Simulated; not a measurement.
# Molecular dynamics of Be₂BH₃O₅

Input:

```yaml
accuracy: low
crystal:
  lattice:
    - [3.911582, -2.236037, 0.0]
    - [3.911582, 2.236037, 0.0]
    - [-0.386245, 0.0, 10.908077]
  atoms:
    - { symbol: Be, position: [0.77654135, 0.53144269, 0.80529436] }
    - { symbol: Be, position: [0.7171992, 0.52338685, 0.32562924] }
    - { symbol: Be, position: [0.40544869, 0.21010237, 0.72407207] }
    - { symbol: Be, position: [0.35223225, 0.21629419, 0.20559055] }
    - { symbol: B, position: [1.08675927, -0.14365537, 0.77941695] }
    - { symbol: B, position: [0.08482044, 0.86828055, 0.25867265] }
    - { symbol: H, position: [0.59832886, 0.52169035, 1.01004224] }
    - { symbol: H, position: [0.70943456, 0.32957508, 0.52717277] }
    - { symbol: H, position: [0.36064985, 0.00685841, 0.54636084] }
    - { symbol: H, position: [0.03461427, 0.36985103, 0.5288587] }
    - { symbol: H, position: [0.41283324, -0.00133078, 0.00129707] }
    - { symbol: H, position: [0.16638926, 0.42493637, 0.00171503] }
    - { symbol: O, position: [0.66021496, 0.65843885, 0.9630504] }
    - { symbol: O, position: [0.7135283, 0.52765932, 0.49606813] }
    - { symbol: O, position: [0.09293392, 0.17324625, 0.81208659] }
    - { symbol: O, position: [0.36745914, 0.57366574, 0.74677236] }
    - { symbol: O, position: [0.76139254, -0.10187717, 0.73911946] }
    - { symbol: O, position: [0.10397853, 0.56259946, 0.27683679] }
    - { symbol: O, position: [0.38097243, -0.10709225, 0.28665569] }
    - { symbol: O, position: [0.77705935, 0.20200742, 0.24535109] }
    - { symbol: O, position: [0.3296393, 0.24379029, 0.56780196] }
    - { symbol: O, position: [0.34204772, 0.25092965, 0.05117727] }
basis:
  ecutwfc: 420.0
kpoints:
  mp_grid: { grid: [2, 2, 1] }
hamiltonian:
  xc: pbe
  dispersion: d3bj
scf:
  occupations: { method: fermi_dirac, width: 0.05 }
  lower_state_search: "off"
  max_iter: 86
md:
  timestep: 0.5
  n_steps: 200
  ensemble: nvt_langevin
  temperature: 2400.0
  initial_velocities: maxwell_boltzmann
  seed: 358235
  friction: 1.0
```

Launched with:

```bash
$ dft run input.yaml --threads 1 --pin off --max-ram 3072MiB --backend cpu --events-out ev --progress --plain --runs-dir out
```

It goes on from the last frame of an earlier run, with new velocities.

Output, in part (step lines):

```
md step     0: t =     0.00 fs  T =  2290.9 K  F+E_penalty+E_count = -6469.50552341 eV  E_kin = 6.514704 eV  (9 SCF iters)
[... lines left out ...]
```

The steps, from the saved trajectory:

```csv
time (fs),T (K),potential energy less start (eV)
0.0,2291,0.000
3.0,1987,0.123
6.0,2444,1.108
9.0,2555,1.071
12.0,1668,1.890
15.0,1999,1.478
18.0,2998,0.113
21.0,2582,-0.290
24.0,2128,0.862
27.0,2079,0.443
30.0,2928,0.826
33.0,3457,0.043
36.0,3146,-0.137
39.0,2610,0.489
42.0,2644,0.290
45.0,2523,0.403
48.0,2296,0.636
51.0,2733,0.717
54.0,2558,1.086
57.0,2427,0.472
60.0,1604,0.241
63.0,2267,0.760
66.0,2632,0.157
69.0,1653,-0.575
72.0,2198,-0.492
75.0,2160,-0.568
78.0,2006,-0.269
81.0,2453,0.203
84.0,1851,0.010
87.0,2024,-0.074
90.0,2190,0.991
93.0,2310,1.974
96.0,2156,1.381
99.0,2485,1.699
```

All steps were run. A run of 0.1 ps of so small a system gives no equilibrium averages. The friction is so strong that the motion is overdamped, so the time scale means little. Limits of this set-up: coarse k mesh, low accuracy level.

Mean squared displacements from the first frame to the last, about the centre of mass: Be 0.06 Å², B 0.01 Å², H 0.40 Å², O 0.06 Å².

Last frame:

```xyz
22
Lattice="3.9116 -2.2360 0.0000 3.9116 2.2360 0.0000 -0.3862 0.0000 10.9081" Properties=species:S:1:pos:R:3
Be 4.649 -0.339 8.611
Be 4.782 -0.284 3.667
Be 2.048 -0.601 7.756
Be 2.195 -0.422 2.393
B 3.375 -2.765 8.520
B 3.563 1.770 2.979
H 3.800 -0.380 10.945
H 3.508 -0.272 5.680
H 1.394 -1.008 5.888
H 1.069 1.276 5.841
H 1.916 -1.382 0.539
H 1.590 1.075 -0.247
O 4.707 -0.192 10.650
O 4.302 -0.412 5.234
O 0.786 0.172 8.622
O 3.352 0.409 8.364
O 2.333 -2.170 8.068
O 2.568 1.041 2.855
O 0.911 -0.866 3.267
O 3.626 -1.401 2.772
O 2.066 -0.290 6.281
O 2.228 -0.481 0.714
```

The run took 8.8 min on 1 thread of Intel(R) Xeon(R) Platinum 8259CL CPU @ 2.50GHz (Skylake/Cascade Lake), with other jobs on the host, peak memory 0.6 GiB.
